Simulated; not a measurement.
# K2NiF6: a trial structure relaxed

Where does K2NiF6 go from the start given, structure listed in a database for this formula (Fm-3m, No. 225)?

Program: an electronic-structure code. Level of theory: DFT PBE, scalar-relativistic, plane waves, PAW. These are calculated values, not measurements.

## 1. The starting structure

The structure is cubic, space group Fm-3m (No. 225). The conventional cell has a = 8.003 Å, b = 8.003 Å, c = 8.003 Å, α = 90.00°, β = 90.00°, γ = 90.00°. K (site symmetry -43m) has 12 F at 2.84 Å in its first shell of neighbours. Ni (site symmetry m-3m) has 6 F at 1.78 Å in its first shell of neighbours. F (site symmetry 4mm) has 1 Ni at 1.78 Å in its first shell of neighbours.

Coordinates:

```xyz
9
Lattice="0.0000 4.0013 4.0013 4.0013 0.0000 4.0013 4.0013 4.0013 0.0000" Properties=species:S:1:pos:R:3 pbc="T T T"
K     2.0006    2.0006    2.0006
K     6.0019    6.0019    6.0019
Ni    0.0000    0.0000    0.0000
F     4.0013    6.2195    4.0013
F     4.0013    4.0013    1.7831
F     4.0013    4.0013    6.2195
F     4.0013    1.7831    4.0013
F     6.2195    4.0013    4.0013
F     1.7831    4.0013    4.0013
```

## 2. Probe: one point at the start

Input file input.yaml:

```yaml
crystal:
  lattice:
    - [0.0, 4.0012946835, 4.0012946835]
    - [4.0012946835, 0.0, 4.0012946835]
    - [4.0012946835, 4.0012946835, 0.0]
  atoms:
    - { symbol: K, position: [0.25, 0.25, 0.25] }
    - { symbol: K, position: [0.75, 0.75, 0.75] }
    - { symbol: Ni, position: [0.0, 0.0, 0.0], spin: 2.0 }
    - { symbol: F, position: [0.77717987, 0.22282013, 0.77717987] }
    - { symbol: F, position: [0.22282013, 0.22282013, 0.77717987] }
    - { symbol: F, position: [0.77717987, 0.77717987, 0.22282013] }
    - { symbol: F, position: [0.22282013, 0.77717987, 0.22282013] }
    - { symbol: F, position: [0.22282013, 0.77717987, 0.77717987] }
    - { symbol: F, position: [0.77717987, 0.22282013, 0.22282013] }
basis:
  ecutwfc: 420
kpoints:
  mp_grid: { grid: [4, 4, 4] }
hamiltonian:
  xc: pbe
scf:
  occupations: { method: gaussian, width: 0.1 }
  lower_state_search: "off"
output:
  forces: true
  stress: true
  eigenvalues: true
  populations: true
magnetization:
  spin_polarized: true
```

Command:

```sh
> dft run input.yaml --threads 1 --pin off --max-ram 2560MiB --backend cpu --events-out ev --progress --plain --runs-dir out
```

What it wrote, shortened:

```text
Warning: RAYON_NUM_THREADS=1 ignored (pool sized by the plan → 1); use --threads N
[...]
Pseudopotentials: kind: paw
Pseudopotential: K, paw, valence charge 9, recommended cutoff 420 eV (normal), K.paw
Pseudopotential: Ni, paw, valence charge 18, recommended cutoff 420 eV (normal), Ni.paw
Pseudopotential: F, paw, valence charge 7, recommended cutoff 420 eV (normal), F.paw
Functional definition: PBE
[...]
Crystal: 9 atoms, lattice volume = 128.124 Å³
Basis set: ecut = 420 eV, 2445 PW (Γ), exchange–correlation on 80×80×80 points (8 copies of the dense FFT grid, shifted against one another)
Bands: 49, of which v1, the nominal top of the filled ones, is band 39 counted from 1 (38 counted from 0)
Symmetry: 48 space group operations
Space group: Fm-3m (ITA 225), of the structure as read, at distance tolerance 5.0e-5 Å
[...]
WARN: the starting moments were not kept: the SCF closed with an absolute magnetisation of 7.2e-6 μB, where they sum to 2 μB in size (1 site). That is at most 0.1 of that sum. Measured as dr2_m measures the in/out step, that magnetisation stands 2.7e-11 eV from none, at or under the [...]
  atom   4  F     -0.00000000    -0.36977741     0.00000000
  atom   5  F     -0.00000000    -0.00000000     0.36977741
  atom   6  F      0.00000000    -0.00000000    -0.36977741
  atom   7  F     -0.00000000     0.36977741     0.00000000
  atom   8  F     -0.36977741    -0.00000000    -0.00000000
[...]
--- Stress (GPa, compression-positive) ---
        4.277545       0.000000       0.000000
        0.000000       4.277545       0.000000
        0.000000       0.000000       4.277545
  P = ⅓ Tr σ = 4.2775 GPa (42.775 kbar)
--- Band table (eV; the first three rows and the last of 16) ---
[...]
--- Löwdin populations: 9 sites ---
  site symbol       q [e]    m [muB]
     0      K      8.1694    -0.0000
     1      K      8.1694    -0.0000
     2     Ni     16.4719    -0.0000
     3      F      7.4932     0.0000
     4      F      7.4932     0.0000
     5      F      7.4932     0.0000
     6      F      7.4932     0.0000
     7      F      7.4932     0.0000
     8      F      7.4932     0.0000
  spilling = 0.002954 (of n_electrons = 78.000000)
```

It took 11 s on 1 thread of Arm Neoverse V1, shared host; peak memory 0.42 GiB.

By site:

| atom | Löwdin electrons |
| --- | --- |
| K1 | 8.17 |
| K2 | 8.17 |
| Ni3 | 16.47 |
| F4 | 7.49 |
| F5 | 7.49 |
| F6 | 7.49 |
| F7 | 7.49 |
| F8 | 7.49 |
| F9 | 7.49 |

The Löwdin counts miss 0.23 of the 78 electrons, which the atomic orbitals do not span, so they are no charges.

From the probe: pressure 4.3 GPa, largest force 0.37 eV/Å, gap on this mesh 1.79 eV. With stress or forces this large, a rough relaxation on a coarse mesh goes ahead of the careful one.

[end of part 1 of 4]
